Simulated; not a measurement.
# CH4AlClF2Si: single points with varied inputs, part 2 of 2

Gaussian basis; the settings change from run to run. The steps go on from the part before.

## Step 6: wB97/pcseg-2

Options: coordinates scaled by 0.96.

Contents of in.yaml:

```yaml
crystal:
  periodic: [false, false, false]
  atoms:
    - {symbol: F, position_ang: [-1.271067, -1.362605, 0.168760]}
    - {symbol: C, position_ang: [-0.511900, -0.382368, -0.364442]}
    - {symbol: Si, position_ang: [1.245557, -0.762682, -0.095767]}
    - {symbol: Al, position_ang: [-1.053238, 1.290710, 0.309527]}
    - {symbol: F, position_ang: [-0.429884, 2.581076, -0.347122]}
    - {symbol: Cl, position_ang: [-2.333297, 1.492703, 1.821413]}
    - {symbol: H, position_ang: [-0.673479, -0.381488, -1.407918]}
    - {symbol: H, position_ang: [1.568301, -2.050263, -0.614286]}
    - {symbol: H, position_ang: [1.541289, -0.722720, 1.299383]}
    - {symbol: H, position_ang: [1.997495, 0.248484, -0.766476]}
basis:
  gaussian: {orbitals: pcseg-2}
hamiltonian: {xc: {name: wB97}}
output: {forces: true}
```

Run with:

```console
dft run in.yaml --threads 4 --pin off --events-out ev --progress --plain --max-ram 10444MiB
```

Standard output (excerpt; [...] marks lines left out):

```text
Functional definition: wB97
  name "wB97"
  cite "Chai & Head-Gordon, J. Chem. Phys. 128, 084106 (2008) doi:10.1063/1.2834918"
  cite "Becke, J. Chem. Phys. 107, 8554 (1997) doi:10.1063/1.475007"
[...]
  # The coefficients of nought are those of the uniform gas.
[...]
      + integral(e_c_pw_opposite_spin*poly(b97_u_opposite, 1, cos1, cos2, cos3, cos4))
1466 factors; their error is unknown
411 factors; integrals over basis functions are off by at most 1.1e-4 eV
[...]
mean field -33539.01267240 eV, -1232.5359821515 hartree, gradient 6.6e-5 eV, S^2 0.000000; 0 other end points of the search recorded, 0 dependent functions left out
[...]
reference -33539.01265700 eV, -1232.5359815854 hartree; 36, 36 occupied and 212, 212 virtual orbitals, 1466 factors
Total energy: -33539.01265700 eV, -1232.5359815854 hartree
Atom 0 at    -1.271067    -1.362605     0.168760 Å, force    -1.728809    -2.249009     1.237553 eV/Å
Atom 1 at    -0.511900    -0.382368    -0.364442 Å, force     0.621286     1.141745    -0.205708 eV/Å
Atom 2 at     1.245557    -0.762682    -0.095767 Å, force     0.440852    -0.092714    -0.041993 eV/Å
Atom 3 at    -1.053238     1.290710     0.309527 Å, force    -0.383458    -1.031205     0.337856 eV/Å
Atom 4 at    -0.429884     2.581076    -0.347122 Å, force     1.068850     2.211284    -1.122643 eV/Å
Atom 5 at    -2.333297     1.492703     1.821413 Å, force    -1.063809     0.146048     1.244067 eV/Å
Atom 6 at    -0.673479    -0.381488    -1.407918 Å, force    -0.163691     0.090071    -1.666167 eV/Å
Atom 7 at     1.568301    -2.050263    -0.614286 Å, force     0.284261    -1.082276    -0.417818 eV/Å
Atom 8 at     1.541289    -0.722720     1.299383 Å, force     0.261564     0.026862     1.181725 eV/Å
Atom 9 at     1.997495     0.248484    -0.766476 Å, force     0.662955     0.839194    -0.546872 eV/Å
Dipole moment:     0.159962    -0.088871    -0.244760 e Å
```

Run time: 6.5 s. Hardware: 4 threads of Arm Neoverse V2, shared host; peak memory 0.55 GiB.

Largest force 3.095 eV/Å, dipole 1.47 D.

## Step 7: B97M-V/ANO-RCC-VTZP

This run has charge +1, multiplicity 2, density fitting with def2-universal-jkfit.

Contents of in.yaml:

```yaml
crystal:
  periodic: [false, false, false]
  atoms:
    - {symbol: F, position_ang: [-1.324028, -1.419380, 0.175792]}
    - {symbol: C, position_ang: [-0.533229, -0.398300, -0.379627]}
    - {symbol: Si, position_ang: [1.297455, -0.794460, -0.099758]}
    - {symbol: Al, position_ang: [-1.097123, 1.344489, 0.322424]}
    - {symbol: F, position_ang: [-0.447796, 2.688621, -0.361585]}
    - {symbol: Cl, position_ang: [-2.430518, 1.554899, 1.897305]}
    - {symbol: H, position_ang: [-0.701541, -0.397383, -1.466581]}
    - {symbol: H, position_ang: [1.633647, -2.135691, -0.639882]}
    - {symbol: H, position_ang: [1.605510, -0.752833, 1.353524]}
    - {symbol: H, position_ang: [2.080724, 0.258837, -0.798412]}
basis:
  gaussian: {orbitals: ANO-RCC-VTZP, fitting: {mean_field: def2-universal-jkfit}}
total_charge: 1
magnetization: {spin_polarized: true, initial_magnetization: 1}
hamiltonian: {xc: {name: B97M-V}}
```

Launched as before.

Standard output (excerpt; [...] marks lines left out):

```text
Functional definition: B97M-V
  name "B97M-V"
  cite "Mardirossian & Head-Gordon, J. Chem. Phys. 142, 074111 (2015) doi:10.1063/1.4907719"
  cite "Becke, J. Chem. Phys. 107, 8554 (1997) doi:10.1063/1.475007"
  cite "Vydrov & Van Voorhis, J. Chem. Phys. 133, 244103 (2010) doi:10.1063/1.3521275"
  # Of w^i u^j: cxij and so on, Table III.
[...]
  gx(w, u) = cx00 + cx01*u + cx02*u^2 + (cx10 + cx11*u)*w
  gss(w, u) = css00 + css02*u^2 + css10*w + (css32*w^3 + css42*w^4)*u^2
  gos(w, u) = cos00 + cos01*u + cos03*u^3 + cos10*w + cos32*w^3*u^2
[...]
      + integral(e_c_pw_mod_opposite_spin*gos(b97_w_opposite, b97_u_opposite)) + vv10(b, c)
685 factors; integrals over basis functions are off by at most 9.9e-1 eV
[...]
mean field -33593.77476961 eV, -1234.5484521049 hartree, gradient 7.7e-6 eV, S^2 0.752981; 8 other end points of the search recorded, 0 dependent functions left out
reference -33593.77485999 eV, -1234.5484554260 hartree; 36, 35 occupied and 212, 213 virtual orbitals, 685 factors
Total energy: -33593.77485999 eV, -1234.5484554260 hartree
Relativity: scalar
```

Wall time 50 s (4 threads of Arm Neoverse V2, shared host); peak memory 1 GiB.

⟨S²⟩ 0.753.

## Step 8: CAM-B3LYP/6-31G*

Edit in.yaml of step 7 so:

```diff
@@ -14,5 +14,4 @@
 basis:
-  gaussian: {orbitals: ANO-RCC-VTZP, fitting: {mean_field: def2-universal-jkfit}}
-total_charge: 1
-magnetization: {spin_polarized: true, initial_magnetization: 1}
-hamiltonian: {xc: {name: B97M-V}}
+  gaussian: {orbitals: "6-31G*"}
+hamiltonian: {xc: {name: CAM-B3LYP}}
+output: {forces: true}
```

Launched as before.

Standard output (excerpt; [...] marks lines left out):

```text
Functional definition: CAM-B3LYP
  name "CAM-B3LYP"
  cite "Yanai, Tew & Handy, Chem. Phys. Lett. 393, 51 (2004) doi:10.1016/j.cplett.2004.06.011"
  cite "Iikura, Tsuneda, Yanai & Hirao, J. Chem. Phys. 115, 3540 (2001) doi:10.1063/1.1383587"
  cite "Becke, Phys. Rev. A 38, 3098 (1988) doi:10.1103/PhysRevA.38.3098"
  cite "Lee, Yang & Parr, Phys. Rev. B 37, 785 (1988) doi:10.1103/PhysRevB.37.785"
  cite "Vosko, Wilk & Nusair, Can. J. Phys. 58, 1200 (1980) doi:10.1139/p80-159"
[...]
  # Exact exchange under (alpha + beta erf(omega r))/r, Becke's under what is left of 1/r.
[...]
1018 factors; integrals over basis functions are off by at most 9.8e-4 eV
308 factors; integrals over basis functions are off by at most 9.7e-6 eV
[...]
Atom 0 at    -1.324028    -1.419380     0.175792 Å, force    -0.036708    -0.098787     0.100033 eV/Å
Atom 1 at    -0.533229    -0.398300    -0.379627 Å, force     0.019606     0.145195    -0.121469 eV/Å
Atom 2 at     1.297455    -0.794460    -0.099758 Å, force    -0.002671    -0.002588     0.053785 eV/Å
Atom 3 at    -1.097123     1.344489     0.322424 Å, force     0.144012    -0.198488    -0.117961 eV/Å
Atom 4 at    -0.447796     2.688621    -0.361585 Å, force     0.000576     0.119237    -0.025215 eV/Å
Atom 5 at    -2.430518     1.554899     1.897305 Å, force    -0.122577     0.039958     0.141184 eV/Å
Atom 6 at    -0.701541    -0.397383    -1.466581 Å, force    -0.018266     0.013263    -0.026721 eV/Å
Atom 7 at     1.633647    -2.135691    -0.639882 Å, force    -0.001433     0.046236     0.030935 eV/Å
Atom 8 at     1.605510    -0.752833     1.353524 Å, force     0.004206    -0.023772    -0.054356 eV/Å
Atom 9 at     2.080724     0.258837    -0.798412 Å, force     0.013255    -0.040253     0.019786 eV/Å
Dipole moment:     0.231934    -0.103329    -0.298207 e Å
```

Wall time 1.8 s (4 threads of Arm Neoverse V2, shared host); peak memory 0.28 GiB.

Largest force 0.272 eV/Å, dipole 1.88 D.

## Step 9: SVWN5/cc-pVTZ-DK

Options: charge -1, multiplicity 2, finite nuclei.

Edit in.yaml of step 8 so:

```diff
@@ -14,4 +14,6 @@
 basis:
-  gaussian: {orbitals: "6-31G*"}
-hamiltonian: {xc: {name: CAM-B3LYP}}
+  gaussian: {orbitals: cc-pVTZ-DK, nuclear_model: gaussian}
+total_charge: -1
+magnetization: {spin_polarized: true, initial_magnetization: 1}
+hamiltonian: {xc: {name: SVWN5}}
 output: {forces: true}
```

The command is unchanged.

Standard output (excerpt; [...] marks lines left out):

```text
Functional definition: SVWN5
  name "SVWN5"
  cite "Dirac, Proc. Camb. Phil. Soc. 26, 376 (1930) doi:10.1017/S0305004100016108"
  cite "Slater, Phys. Rev. 81, 385 (1951) doi:10.1103/PhysRev.81.385"
  cite "Vosko, Wilk & Nusair, Can. J. Phys. 58, 1200 (1980) doi:10.1139/p80-159"
[...]
1514 factors; their error is unknown
[...]
mean field -33466.34611914 eV, -1229.8655355742 hartree, gradient 1.7e-6 eV, S^2 0.751239; 6 other end points of the search recorded, 0 dependent functions left out
[...]
reference -33466.34616369 eV, -1229.8655372116 hartree; 37, 36 occupied and 211, 212 virtual orbitals, 1514 factors
Total energy: -33466.34616369 eV, -1229.8655372116 hartree
Relativity: scalar
Atom 0 at    -1.324028    -1.419380     0.175792 Å, force    -0.103504    -0.161215     0.103614 eV/Å
Atom 1 at    -0.533229    -0.398300    -0.379627 Å, force     0.575234    -0.507985     0.154419 eV/Å
Atom 2 at     1.297455    -0.794460    -0.099758 Å, force    -0.467725     0.098554     0.047277 eV/Å
Atom 3 at    -1.097123     1.344489     0.322424 Å, force    -0.136985    -0.552413    -0.710992 eV/Å
Atom 4 at    -0.447796     2.688621    -0.361585 Å, force     0.732626     1.030915    -0.498788 eV/Å
Atom 5 at    -2.430518     1.554899     1.897305 Å, force    -0.945131     0.125590     1.358057 eV/Å
Atom 6 at    -0.701541    -0.397383    -1.466581 Å, force    -0.119266     0.088177    -0.460612 eV/Å
Atom 7 at     1.633647    -2.135691    -0.639882 Å, force     0.152956    -0.312971    -0.106271 eV/Å
Atom 8 at     1.605510    -0.752833     1.353524 Å, force     0.123083    -0.012469     0.271275 eV/Å
Atom 9 at     2.080724     0.258837    -0.798412 Å, force     0.188710     0.203815    -0.157979 eV/Å
Dipole moment:     0.138168    -0.295333    -0.018356 e Å
```

Wall time 8 s (4 threads of Arm Neoverse V2, shared host); peak memory 0.87 GiB.

Largest force 1.659 eV/Å, ⟨S²⟩ 0.751.

## Step 10: HSE06/aug-cc-pVTZ

Edit in.yaml of step 9 so:

```diff
@@ -14,6 +14,3 @@
 basis:
-  gaussian: {orbitals: cc-pVTZ-DK, nuclear_model: gaussian}
-total_charge: -1
-magnetization: {spin_polarized: true, initial_magnetization: 1}
-hamiltonian: {xc: {name: SVWN5}}
-output: {forces: true}
+  gaussian: {orbitals: aug-cc-pVTZ}
+hamiltonian: {xc: {name: HSE06}}
```

Same command.

Standard output (excerpt; [...] marks lines left out):

```text
Functional definition: HSE06
  name "HSE06"
  cite "Heyd, Scuseria & Ernzerhof, J. Chem. Phys. 118, 8207 (2003) doi:10.1063/1.1564060"
  cite "Krukau, Vydrov, Izmaylov & Scuseria, J. Chem. Phys. 125, 224106 (2006) doi:10.1063/1.2404663"
  cite "Heyd & Scuseria, J. Chem. Phys. 120, 7274 (2004) doi:10.1063/1.1668634"
  cite "Ernzerhof & Perdew, J. Chem. Phys. 109, 3313 (1998) doi:10.1063/1.476928"
  cite "Perdew, Burke & Ernzerhof, Phys. Rev. Lett. 77, 3865 (1996) doi:10.1103/PhysRevLett.77.3865"
  parent pbe
[...]
  # The whole range is PBE's own exchange, as in plane waves. The composition of these papers is wPBEh.
[...]
1960 factors; their error is unknown
154 factors; integrals over basis functions are off by at most 1.3e-6 eV
[...]
mean field -33522.54964142 eV, -1231.9309769220 hartree, gradient 3.2e-5 eV, S^2 0.000000; 0 other end points of the search recorded, 0 dependent functions left out
reference -33522.54971325 eV, -1231.9309795617 hartree; 36, 36 occupied and 344, 344 virtual orbitals, 1960 factors
Total energy: -33522.54971325 eV, -1231.9309795617 hartree
```

Wall time 7.5 s (4 threads of Arm Neoverse V2, shared host); peak memory 1.4 GiB.

## Step 11: The runs in one table

```
              level  charge  multiplicity  geometry  functions  energy (eV)   time
     PBEsol/cc-pVDZ       0             1   relaxed        116   -33449.615  1.1 s
  LC-wPBE/def2-SVPD       0             1    shaken        173   -33507.814    9 s
      wPBEh/cc-pVTZ       0             1   relaxed        248   -33525.131  4.7 s
 wB97X/ANO-RCC-VTZP       1             2    shaken        248   -33601.139   32 s
       wB97/pcseg-2       0             1    scaled        248   -33539.013  6.5 s
B97M-V/ANO-RCC-VTZP       1             2   relaxed        248   -33593.775   50 s
   CAM-B3LYP/6-31G*       0             1   relaxed        110   -33533.680  1.8 s
   SVWN5/cc-pVTZ-DK      -1             2   relaxed        248   -33466.346    8 s
  HSE06/aug-cc-pVTZ       0             1   relaxed        380   -33522.550  7.5 s
```

## Step 12: What came out

The summary covers parts 1 to 2.

```
                                         quantity                      value
                                             runs                          9
                                         quickest      PBEsol/cc-pVDZ, 1.1 s
                                          slowest  B97M-V/ANO-RCC-VTZP, 50 s
spread of total energies, same state and geometry                    84.1 eV
                  dipole, same state and geometry             1.53 to 1.88 D
```

Run time spans a factor of 45, from PBEsol/cc-pVDZ to B97M-V/ANO-RCC-VTZP. The jobs differ in tasks and options as well as level. Total energies at one charge and spin differ by 84 eV between levels, so only differences within one level mean anything. At the PBE0-D4/def2-TZVP geometry and in the same state, runs without warnings or point charges leave forces up to 1.71 eV/Å (PBEsol/cc-pVDZ), against 10.4 eV/Å where the atoms were moved. At that geometry and state the dipole changes by 23 % between the lowest and highest value.
